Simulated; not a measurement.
# CaNbC3: what a guessed cell relaxes into, part 2 of 4

Where does this trial cell of CaNbC3 go when cell and atoms are let free?

DFT PBE, scalar-relativistic, plane waves, PAW.

## 3. Coarse relaxation

The input, input.yaml:

```yaml
crystal:
  lattice:
    - [4.10244988, 0.0, 0.0]
    - [0.0, 4.10244988, 0.0]
    - [0.0, 0.0, 4.22357359]
  atoms:
    - { symbol: Ca, position: [0.5, 0.5, 0.5] }
    - { symbol: Nb, position: [0.0, 0.0, 0.0] }
    - { symbol: C, position: [0.5, 0.0, 0.40586133] }
    - { symbol: C, position: [0.5, 0.5, 0.0] }
    - { symbol: C, position: [0.0, 0.5, 0.59413867] }
basis:
  ecutwfc: 420
kpoints:
  mp_grid: { grid: [4, 4, 4] }
hamiltonian:
  xc: pbe
scf:
  occupations: { method: gaussian, width: 0.1 }
  lower_state_search: "off"
output:
  forces: true
  stress: true
  eigenvalues: true
relax:
  adjacent_minimum: "off"
  f_tol: 0.04
  max_steps: 70
  cell: { stress_tol: 0.4 }
```

The run is started by

```bash
dft run input.yaml --threads 1 --pin off --max-ram 2048MiB --backend cpu --events-out ev --progress --plain --runs-dir out
```

The log of the run:

```text
Warning: RAYON_NUM_THREADS=1 ignored (pool sized by the plan → 1); use --threads N
Engine: dft, aarch64-unknown-linux-gnu
Pseudopotentials: kind: paw
Pseudopotential: Ca, paw, valence charge 10, recommended cutoff 420 eV (normal), Ca.paw
Pseudopotential: Nb, paw, valence charge 13, recommended cutoff 420 eV (normal), Nb.paw
Pseudopotential: C, paw, valence charge 4, recommended cutoff 420 eV (normal), C.paw
Functional definition: PBE
  parameter kappa = 0.804
  parameter beta = 0.06672455060314922
  exchange = pbe_x(kappa = kappa, mu = beta*pi^2/3)
  correlation = pbe_c(beta = beta)
Crystal: 5 atoms, lattice volume = 71.083 Å³
Basis set: ecut = 420 eV, 1375 PW (Γ), exchange–correlation on 60×60×60 points (8 copies of the dense FFT grid, shifted against one another)
Bands: 23, of which v1, the nominal top of the filled ones, is band 18 counted from 1 (17 counted from 0)
Symmetry: 8 space group operations
Space group: P-4m2 (ITA 115), of the structure as read, at distance tolerance 4.1e-5 Å
k-points: 18 of 64 (time reversal used)
Non-local potential: Ca, projectors of the file, l = 0: 3, l = 1: 2, l = 2: 2
Non-local potential: Nb, projectors of the file, l = 0: 3, l = 1: 2, l = 2: 2, l = 3: 1
Non-local potential: C, projectors of the file, l = 0: 2, l = 1: 2, l = 2: 1
PAW form: soft (Blöchl's): semilocal exchange-correlation on the pseudo side does not see the compensation charge
PAW one-centre angular grid: Ca, 110 points (default); XC on 64 Gauss nodes
PAW one-centre angular grid: Nb, 590 points (default); XC on 64 Gauss nodes
PAW one-centre angular grid: C, 110 points (default); XC on 64 Gauss nodes
Initial density: superposition of atomic densities (neutral atoms: chi_scale 0, normalization atom), corrected by the library's trained network
Initial wavefunctions: pseudopotential atomic-orbital guess
Functional: x = pbe(κ = 0.804, μ = 0.2195149727645171), c = pbe(β = 0.06672455060314922)
SCF iter   1: F=—  HF=-7107.907730 eV  |F-HF|=—  |Δ(HF+E_count)|=         —  Δρ=6.77e-3  dr2=3.41e-2  ethr=1.77e-3  ⟨swp⟩=6.0  Hψ=2046  notcnv=0
preconditioner: auto → Kerker (q_TF=auto, 2.424 Å⁻¹)  [metal: Δε(μ)=0.023 eV  Ē_g=8.890 eV  σ=0.100 eV  W_gap=0.13  n_scr=18 (ndim 8)  ℏωp=22.0 eV  f_vac=0.000  D(μ)=7.43/eV (n_scr^D=92)]
SCF iter   2: F=—  HF=-7107.904820 eV  |F-HF|=—  |Δ(HF+E_count)|=   2.91e-3  Δρ=3.68e-3  dr2=9.64e-3  ethr=9.75e-5  ⟨swp⟩=1.1  Hψ=559  notcnv=0
SCF iter   3: F=—  HF=-7107.903673 eV  |F-HF|=—  |Δ(HF+E_count)|=   1.15e-3  Δρ=9.22e-4  dr2=9.34e-4  ethr=2.75e-5  ⟨swp⟩=2.2  Hψ=555  notcnv=0
SCF iter   4: F=—  HF=-7107.903637 eV  |F-HF|=—  |Δ(HF+E_count)|=   3.58e-5  Δρ=3.46e-4  dr2=9.17e-5  ethr=2.67e-6  ⟨swp⟩=1.1  Hψ=412  notcnv=0
SCF iter   5: F=—  HF=-7107.903675 eV  |F-HF|=—  |Δ(HF+E_count)|=   3.82e-5  Δρ=8.90e-5  dr2=8.56e-6  ethr=2.62e-7  ⟨swp⟩=2.1  Hψ=553  notcnv=0
SCF iter   6: F=—  HF=-7107.903676 eV  |F-HF|=—  |Δ(HF+E_count)|=   2.07e-7  Δρ=3.19e-5  dr2=1.02e-6  ethr=2.45e-8  ⟨swp⟩=1.4  Hψ=417  notcnv=0
SCF iter   7: F=-7107.903676 eV  HF=-7107.903676 eV  |F-HF|=1.46e-9  |Δ(HF+E_count)|=   3.29e-8  Δρ=4.34e-6  dr2=1.55e-8  ethr=2.86e-10  ⟨swp⟩=4.1  Hψ=1658  notcnv=0
SCF 1 converged in 7 iterations: F = -7107.903676 eV  dr2 = 1.55e-8
relax step   1: F+E_penalty+E_count = -7107.90367560 eV  Δ(F+E_penalty+E_count) = +0.000e0 eV  max|allowed force component| = 2.859e0 eV/Å  Δτ_max = 0.0000 Å  P = -3.801 GPa  Ω = 71.083 Å³  (7 SCF iters, dr2 threshold 1.00e-7 eV, accepted)
Crystal: 5 atoms, lattice volume = 69.321 Å³
Basis set: ecut = 420 eV, 1359 PW (Γ), exchange–correlation on 60×60×60 points (8 copies of the dense FFT grid, shifted against one another)
Initial density: handed on by an earlier stage of this run
Initial wavefunctions: those handed on with the density
iter 1 solved again at ethr=9.73e-4 eV; its pass at ethr=3.10e-3 eV (dr2=3.41e-1 eV) is discarded
SCF iter   1: F=—  HF=-7109.399401 eV  |F-HF|=—  |Δ(HF+E_count)|=         —  Δρ=1.98e-2  dr2=3.71e-1  ethr=9.73e-4  ⟨swp⟩=1.0  Hψ=2463  notcnv=0
eigensolver tolerance schedule calibrated: the retry pair's looser diagonalisation under-reported the residual by θ = 0.08 (0.16/decade); ethr = c·dr2/N_el runs at the constant in force after the calibration composes with the one it found (an armed cap, an earlier calibration), c = 3.7e-2
preconditioner: auto → Kerker (q_TF=auto, 2.435 Å⁻¹)  [metal: Δε(μ)=0.105 eV  Ē_g=9.154 eV  σ=0.100 eV  W_gap=0.43  n_scr=18 (ndim 8)  ℏωp=22.3 eV  f_vac=0.000  D(μ)=3.75/eV (n_scr^D=32)]
SCF iter   2: F=—  HF=-7109.356739 eV  |F-HF|=—  |Δ(HF+E_count)|=   4.27e-2  Δρ=1.01e-2  dr2=9.08e-2  ethr=3.97e-4  ⟨swp⟩=2.1  Hψ=566  notcnv=0
SCF iter   3: F=—  HF=-7109.342322 eV  |F-HF|=—  |Δ(HF+E_count)|=   1.44e-2  Δρ=1.79e-3  dr2=2.84e-3  ethr=9.72e-5  ⟨swp⟩=2.0  Hψ=623  notcnv=0
SCF iter   4: F=—  HF=-7109.342151 eV  |F-HF|=—  |Δ(HF+E_count)|=   1.71e-4  Δρ=3.74e-4  dr2=1.10e-4  ethr=3.04e-6  ⟨swp⟩=2.0  Hψ=583  notcnv=0
SCF iter   5: F=—  HF=-7109.342226 eV  |F-HF|=—  |Δ(HF+E_count)|=   7.45e-5  Δρ=9.24e-5  dr2=6.61e-6  ethr=1.18e-7  ⟨swp⟩=2.3  Hψ=657  notcnv=0
SCF iter   6: F=-7109.342227 eV  HF=-7109.342227 eV  |F-HF|=4.48e-8  |Δ(HF+E_count)|=   1.64e-6  Δρ=2.03e-5  dr2=2.41e-7  ethr=5.35e-10  ⟨swp⟩=5.5  Hψ=1802  notcnv=0
SCF 2 converged in 6 iterations: F = -7109.342227 eV  dr2 = 2.41e-7
relax step   2: F+E_penalty+E_count = -7109.34222748 eV  Δ(F+E_penalty+E_count) = -1.439e0 eV  max|allowed force component| = 4.092e0 eV/Å  Δτ_max = 0.1958 Å  P = -0.871 GPa  Ω = 69.321 Å³  energy of the carried Pulay correction = +2.257e-3 eV  (6 SCF iters, dr2 threshold 5.00e-7 eV, accepted)
Crystal: 5 atoms, lattice volume = 68.848 Å³
Basis set: ecut = 420 eV, 1343 PW (Γ), exchange–correlation on 60×60×60 points (8 copies of the dense FFT grid, shifted against one another)
iter 1 solved again at ethr=6.72e-4 eV; its pass at ethr=3.10e-3 eV (dr2=2.35e-1 eV) is discarded
SCF iter   1: F=—  HF=-7111.128266 eV  |F-HF|=—  |Δ(HF+E_count)|=         —  Δρ=1.58e-2  dr2=2.35e-1  ethr=6.72e-4  ⟨swp⟩=1.0  Hψ=2480  notcnv=0
preconditioner: auto → Kerker (q_TF=auto, 2.437 Å⁻¹)  [metal: Δε(μ)=0.009 eV  Ē_g=9.464 eV  σ=0.100 eV  W_gap=0.05  n_scr=18 (ndim 8)  ℏωp=22.4 eV  f_vac=0.000  D(μ)=3.46/eV (n_scr^D=28)]
SCF iter   2: F=—  HF=-7111.091406 eV  |F-HF|=—  |Δ(HF+E_count)|=   3.69e-2  Δρ=8.72e-3  dr2=7.53e-2  ethr=6.70e-4  ⟨swp⟩=2.0  Hψ=463  notcnv=0
SCF iter   3: F=—  HF=-7111.073828 eV  |F-HF|=—  |Δ(HF+E_count)|=   1.76e-2  Δρ=1.50e-3  dr2=2.55e-3  ethr=2.15e-4  ⟨swp⟩=2.0  Hψ=644  notcnv=0
SCF iter   4: F=—  HF=-7111.073563 eV  |F-HF|=—  |Δ(HF+E_count)|=   2.66e-4  Δρ=4.05e-4  dr2=1.18e-4  ethr=7.29e-6  ⟨swp⟩=2.3  Hψ=569  notcnv=0
SCF iter   5: F=—  HF=-7111.073657 eV  |F-HF|=—  |Δ(HF+E_count)|=   9.40e-5  Δρ=1.03e-4  dr2=9.77e-6  ethr=3.37e-7  ⟨swp⟩=2.8  Hψ=668  notcnv=0
SCF iter   6: F=-7111.073659 eV  HF=-7111.073658 eV  |F-HF|=4.82e-8  |Δ(HF+E_count)|=   1.73e-6  Δρ=2.52e-5  dr2=4.92e-7  ethr=1.43e-9  ⟨swp⟩=3.7  Hψ=1850  notcnv=0
SCF 3 converged in 6 iterations: F = -7111.073659 eV  dr2 = 4.92e-7
relax step   3: F+E_penalty+E_count = -7111.07365852 eV  Δ(F+E_penalty+E_count) = -1.731e0 eV  max|allowed force component| = 4.498e0 eV/Å  Δτ_max = 0.1953 Å  P = +1.509 GPa  Ω = 68.848 Å³  energy of the carried Pulay correction = +2.874e-3 eV  (6 SCF iters, dr2 threshold 5.00e-7 eV, accepted)
[... from here on, the SCF cycles and remarks between the steps are left out ...]
relax step   4: F+E_penalty+E_count = -7112.92401308 eV  Δ(F+E_penalty+E_count) = -1.850e0 eV  max|allowed force component| = 4.082e0 eV/Å  Δτ_max = 0.1948 Å  P = +2.299 GPa  Ω = 68.931 Å³  energy of the carried Pulay correction = +2.766e-3 eV  (6 SCF iters, dr2 threshold 5.00e-7 eV, accepted)
relax step   5: F+E_penalty+E_count = -7114.73690130 eV  Δ(F+E_penalty+E_count) = -1.813e0 eV  max|allowed force component| = 3.137e0 eV/Å  Δτ_max = 0.1950 Å  P = +2.475 GPa  Ω = 69.221 Å³  energy of the carried Pulay correction = +2.388e-3 eV  (7 SCF iters, dr2 threshold 5.00e-7 eV, accepted)
relax step   6: F+E_penalty+E_count = -7116.07712459 eV  Δ(F+E_penalty+E_count) = -1.340e0 eV  max|allowed force component| = 9.886e-1 eV/Å  Δτ_max = 0.1980 Å  P = +3.995 GPa  Ω = 69.639 Å³  energy of the carried Pulay correction = +1.846e-3 eV  (7 SCF iters, dr2 threshold 5.00e-7 eV, accepted)
relax step   7: F+E_penalty+E_count = -7116.43006259 eV  Δ(F+E_penalty+E_count) = -3.529e-1 eV  max|allowed force component| = 1.981e-1 eV/Å  Δτ_max = 0.0857 Å  P = +2.351 GPa  Ω = 71.858 Å³  energy of the carried Pulay correction = -9.747e-4 eV  (6 SCF iters, dr2 threshold 5.00e-7 eV, accepted)
relax step   8: F+E_penalty+E_count = -7116.50658200 eV  Δ(F+E_penalty+E_count) = -7.652e-2 eV  max|allowed force component| = 1.261e-1 eV/Å  Δτ_max = 0.0151 Å  P = +2.675 GPa  Ω = 71.773 Å³  energy of the carried Pulay correction = -8.683e-4 eV  (6 SCF iters, dr2 threshold 5.00e-7 eV, accepted)
relax step   9: F+E_penalty+E_count = -7116.53971245 eV  Δ(F+E_penalty+E_count) = -3.313e-2 eV  max|allowed force component| = 1.608e-1 eV/Å  Δτ_max = 0.0152 Å  P = -1.610 GPa  Ω = 74.216 Å³  energy of the carried Pulay correction = -3.879e-3 eV  (6 SCF iters, dr2 threshold 5.00e-7 eV, accepted)
relax step  10: F+E_penalty+E_count = -7116.54758208 eV  Δ(F+E_penalty+E_count) = -7.870e-3 eV  max|allowed force component| = 2.351e-2 eV/Å  Δτ_max = 0.0053 Å  P = +0.088 GPa  Ω = 73.398 Å³  energy of the carried Pulay correction = -2.882e-3 eV  (6 SCF iters, dr2 threshold 5.00e-7 eV, accepted)
relax step  11: F+E_penalty+E_count = -7116.60697879 eV  Δ(F+E_penalty+E_count) = -5.940e-2 eV  max|allowed force component| = 2.150e-2 eV/Å  Δτ_max = 0.0000 Å  P = +0.827 GPa  Ω = 73.398 Å³  stress off target by 2.16e0 GPa  SCF on the basis re-selected at this cell (its energy is not comparable with the rows above)  (6 SCF iters)
relax step  12: F+E_penalty+E_count = -7116.61648158 eV  Δ(F+E_penalty+E_count) = -9.503e-3 eV  max|allowed force component| = 9.190e-2 eV/Å  Δτ_max = 0.0036 Å  P = +0.108 GPa  Ω = 73.989 Å³  energy of the carried Pulay correction = -8.667e-4 eV  (6 SCF iters, dr2 threshold 5.00e-7 eV, accepted)
relax step  13: F+E_penalty+E_count = -7116.62793772 eV  Δ(F+E_penalty+E_count) = -1.146e-2 eV  max|allowed force component| = 1.363e-1 eV/Å  Δτ_max = 0.0189 Å  P = -0.548 GPa  Ω = 74.130 Å³  energy of the carried Pulay correction = -1.222e-3 eV  (6 SCF iters, dr2 threshold 5.00e-7 eV, accepted)
relax step  14: F+E_penalty+E_count = -7116.68213586 eV  Δ(F+E_penalty+E_count) = -5.420e-2 eV  max|allowed force component| = 5.514e-1 eV/Å  Δτ_max = 0.0255 Å  P = -1.426 GPa  Ω = 73.840 Å³  energy of the carried Pulay correction = -1.056e-3 eV  (6 SCF iters, dr2 threshold 5.00e-7 eV, accepted)
relax step  15: F+E_penalty+E_count = -7116.77601104 eV  Δ(F+E_penalty+E_count) = -9.388e-2 eV  max|allowed force component| = 4.729e-1 eV/Å  Δτ_max = 0.0777 Å  P = -1.756 GPa  Ω = 72.359 Å³  energy of the carried Pulay correction = +2.202e-4 eV  (6 SCF iters, dr2 threshold 5.00e-7 eV, accepted)
relax step  16: F+E_penalty+E_count = -7116.79544959 eV  Δ(F+E_penalty+E_count) = -1.944e-2 eV  max|allowed force component| = 8.261e-2 eV/Å  Δτ_max = 0.0273 Å  P = +0.013 GPa  Ω = 71.916 Å³  energy of the carried Pulay correction = +7.975e-4 eV  (6 SCF iters, dr2 threshold 5.00e-7 eV, accepted)
relax step  17: F+E_penalty+E_count = -7116.79601674 eV  Δ(F+E_penalty+E_count) = -5.672e-4 eV  max|allowed force component| = 1.169e-2 eV/Å  Δτ_max = 0.0053 Å  P = +0.011 GPa  Ω = 71.798 Å³  energy of the carried Pulay correction = +9.082e-4 eV  (6 SCF iters, dr2 threshold 4.26e-7 eV, accepted)
Basis set: ecut = 420 eV, 1403 PW (Γ), exchange–correlation on 50×50×80 points (8 copies of the dense FFT grid, shifted against one another)
iter 1 solved again at ethr=9.88e-7 eV; its pass at ethr=3.10e-3 eV (dr2=3.46e-4 eV) is discarded
SCF iter   1: F=—  HF=-7116.802062 eV  |F-HF|=—  |Δ(HF+E_count)|=         —  Δρ=3.54e-4  dr2=1.19e-5  ethr=9.88e-7  ⟨swp⟩=2.9  Hψ=3126  notcnv=0
preconditioner: auto → none  [insulator: Δε(μ)=0.175 eV  Ē_g=7.628 eV  σ=0.100 eV  W_gap=0.76  n_scr=16 (ndim 8)  ℏωp=19.1 eV  f_vac=0.000  D(μ)=1.21/eV (n_scr^D=6)  ε∞_Penn≈7.3]
SCF iter   2: F=—  HF=-7116.802142 eV  |F-HF|=—  |Δ(HF+E_count)|=   8.03e-5  Δρ=1.79e-4  dr2=2.45e-6  ethr=3.40e-8  ⟨swp⟩=2.0  Hψ=588  notcnv=0
SCF iter   3: F=—  HF=-7116.802169 eV  |F-HF|=—  |Δ(HF+E_count)|=   2.68e-5  Δρ=4.06e-5  dr2=9.33e-7  ethr=7.00e-9  ⟨swp⟩=2.1  Hψ=616  notcnv=0
SCF iter   4: F=—  HF=-7116.802170 eV  |F-HF|=—  |Δ(HF+E_count)|=   8.54e-7  Δρ=6.27e-6  dr2=1.08e-8  ethr=2.66e-9  ⟨swp⟩=2.1  Hψ=570  notcnv=0
iter 5 did not close the SCF: its close was put off for the readings that it lacked (scf_convergence_deferred on its scf_iter line)
SCF iter   5: F=-7116.802170 eV  HF=-7116.802170 eV  |F-HF|=7.41e-10  |Δ(HF+E_count)|=   2.49e-8  Δρ=1.38e-6  dr2=4.19e-10  ethr=3.08e-11  ⟨swp⟩=2.0  Hψ=590  notcnv=0
SCF iter   6: F=-7116.802170 eV  HF=-7116.802170 eV  |F-HF|=1.82e-11  |Δ(HF+E_count)|=  8.59e-10  Δρ=2.61e-7  dr2=1.53e-11  ethr=1.20e-12  ⟨swp⟩=2.2  Hψ=1328  notcnv=0
SCF 18 converged in 6 iterations: F = -7116.802170 eV  dr2 = 1.53e-11
relax step  18: F+E_penalty+E_count = -7116.80217017 eV  Δ(F+E_penalty+E_count) = -6.153e-3 eV  max|allowed force component| = 1.292e-2 eV/Å  Δτ_max = 0.0000 Å  P = +0.124 GPa  Ω = 71.798 Å³  stress off target by 3.23e-1 GPa  SCF on the basis re-selected at this cell (its energy is not comparable with the rows above)  (6 SCF iters)
basis re-selected at this cell: Δ(F+E_penalty+E_count) = -6.153e-3 eV, ΔP = +0.112 GPa vs the last step (what re-selecting the basis moved, of the pressure what is left beyond the Pulay correction that the steps carried, after the strain that the cell walked since its last selection, with what the two solves' SCF thresholds leave and, on support functions, any second-order correction that the steps lacked; it is no measure of the basis error at this ecutwfc). The dense FFT grid was sized anew with the basis: this SCF ran on 25×25×40 points, the steps before it on 27×27×36, so part of this shift can come from that change (see relax.cell in the input reference). This SCF's stress stands 3.23e-1 GPa from its target on what of the cell is left free (relax.cell.stress_tol is 4.00e-1 GPa) and its largest allowed force component is 1.29e-2 eV/Å (relax.f_tol is 4.00e-2 eV/Å): within both
SCF converged after 6 iterations
Free energy (F): -7116.802170 eV
Harris-Foulkes:  -7116.802170 eV  (|F-HF|=1.82e-11)
Internal energy: -7116.796099 eV  (E = F + TS)
E sigma→0 (E₀):  -7116.799135 eV
Entropy (-TS):   -0.006071 eV (-1.214 meV/atom)
Fermi energy:    10.937173 eV
--- Per-component energies (eV) ---
  E_band       = -243.278005
  E_kinetic    = 926.938462
  E_local      = -2085.161448  (includes V_loc(G=0)·N_el)
  E_nonlocal   = 265.488975
  E_hartree    = 698.884471
  E_xc         = -455.116199
  E_vxc        = -560.328948  (∫ρ·V_xc dr)
  E_paw        = -4226.210718  (= ΣΔE_a)
  E_vpaw       = -187.984013  (= ΣTr[D̂ρ^β])
  E_aug_tail   = 0.000015  (compensation charges beyond the density's cutoff)
  E_ewald      = -2241.619656
  E_smearing   = -0.006071  (= −TS)
  E_closure    = 0.000000  (closes the sum)
  Σ components = -7116.802170   (vs F -7116.802170, Δ=0.00e0)
--- Forces (eV/Å), atoms counted from 1 ---
  atom   1  Ca     0.00000000    -0.00000000     0.00000000
  atom   2  Nb    -0.00000000     0.00000000    -0.00000000
  atom   3  C      0.00000000    -0.00000000    -0.01292093
  atom   4  C     -0.00000000     0.00000000    -0.00000000
  atom   5  C      0.00000000    -0.00000000     0.01292093
  max |Σ_I F_I| component: 1.50e-15 eV/Å
--- Stress (GPa, compression-positive) ---
        0.023648      -0.000000       0.000000
       -0.000000       0.023648      -0.000000
        0.000000      -0.000000       0.323258
  P = ⅓ Tr σ = 0.1235 GPa (1.235 kbar)
--- Band table (eV; the first three rows and the last of 18) ---
  k-point 0: bands = ["-44.5002", "-30.0954", "-20.6826", "-20.6826", "-20.6736", "-11.1651", "-11.1214", "-11.1214", "-3.4435", "0.1717", "4.0187", "6.4068", "6.4068", "6.4879", "7.0210", "7.0210", "8.6362", "9.7446", "11.1299", "12.4423", "13.3615", "13.4732", "13.5179"]
  k-point 1: bands = ["-44.5002", "-30.0954", "-20.6826", "-20.6826", "-20.6733", "-11.1772", "-11.1215", "-11.1215", "-3.3255", "0.0197", "4.2540", "6.0377", "6.3558", "6.3558", "7.0547", "7.0547", "8.9494", "9.4965", "11.1396", "11.9653", "13.1175", "13.6265", "13.6265"]
  k-point 2: bands = ["-44.5002", "-30.0954", "-20.6825", "-20.6825", "-20.6731", "-11.1893", "-11.1216", "-11.1216", "-3.1973", "-0.1409", "4.6056", "5.5366", "6.3105", "6.3105", "7.0825", "7.0825", "9.2119", "9.2911", "11.1494", "11.4045", "13.6766", "13.7483", "13.7483"]
  k-point 17: bands = ["-44.4855", "-30.0671", "-20.8309", "-20.8309", "-20.6478", "-11.2967", "-11.2967", "-11.1117", "-0.8791", "0.3412", "0.3412", "5.7292", "7.1869", "7.1869", "7.4257", "7.4938", "10.0701", "10.0701", "11.2656", "11.5308", "12.4408", "14.4787", "14.8214"]
--- Relaxed structure (16 steps of the walk, 16 accepted, 2 SCFs on fresh bases) ---
  F+E_penalty+E_count = -7116.80217017 eV   max|allowed force component| = 1.292e-2 eV/Å   (the final SCF, on the basis selected at the relaxed cell)
  cell:  # Å, volume = 71.7976 Å³
    - [3.6240690729429876, 5.722021427722949e-34, 6.866425713267538e-33]
    - [1.9073404759076498e-34, 3.6240690729429876, 0.0]
    - [7.069155053334542e-33, 0.0, 5.466595503293582]
  atoms:
    - { symbol: Ca, position: [0.5, 0.5, 0.5] }
    - { symbol: Nb, position: [1.1149639244147665e-34, -1.8566306232943312e-84, 6.5715856547035825e-19] }
    - { symbol: C, position: [0.5, 1.0691058840368783e-50, 0.18425468278007603] }
    - { symbol: C, position: [0.5, 0.5, 6.571585654703582e-19] }
    - { symbol: C, position: [-3.23339538080282e-33, 0.5, 0.8157453172199238] }
```

It took 49 s on 1 thread of Arm Neoverse V2, shared host; peak memory 0.35 GiB.

The steps of the relaxation:

```
step  E - E(step 1) (eV/cell)  largest force component (eV/Å)  pressure (GPa)  volume (Å³)
   1                   0.0000                          2.8591           -3.80        71.08
   2                  -1.4386                          4.0917           -0.87        69.32
   3                  -3.1700                          4.4977            1.51        68.85
   4                  -5.0203                          4.0821            2.30        68.93
   5                  -6.8332                          3.1370            2.48        69.22
   6                  -8.1734                          0.9886            3.99        69.64
   7                  -8.5264                          0.1981            2.35        71.86
   8                  -8.6029                          0.1261            2.68        71.77
   9                  -8.6360                          0.1608           -1.61        74.22
  10                  -8.6439                          0.0235            0.09        73.40
  11                  -8.7033                          0.0215            0.83        73.40
  12                  -8.7128                          0.0919            0.11        73.99
  13                  -8.7243                          0.1363           -0.55        74.13
  14                  -8.7785                          0.5514           -1.43        73.84
  15                  -8.8723                          0.4729           -1.76        72.36
  16                  -8.8918                          0.0826            0.01        71.92
  17                  -8.8923                          0.0117            0.01        71.80
  18                  -8.8985                          0.0129            0.12        71.80
```

Step 1 is the start. Steps 11, 18 each repeat the geometry before them on a plane-wave basis chosen anew, so the energy can jump there without any move.

|  | before | after | change |
| --- | --- | --- | --- |
| a (Å) | 4.102 | 3.624 | -11.7 % |
| b (Å) | 4.102 | 3.624 | -11.7 % |
| c (Å) | 4.224 | 5.467 | +29.4 % |
| volume (Å³/atom) | 14.22 | 14.36 | +1.0 % |
| shortest distance (Å) | 2.089 | 2.073 | -0.8 % |
| space group (0.01 Å) | P-4m2 | P-4m2 | same |

Forces and stress were held to the start's 8 operations: a distortion of lower symmetry was not tested.

[end of part 2 of 4]
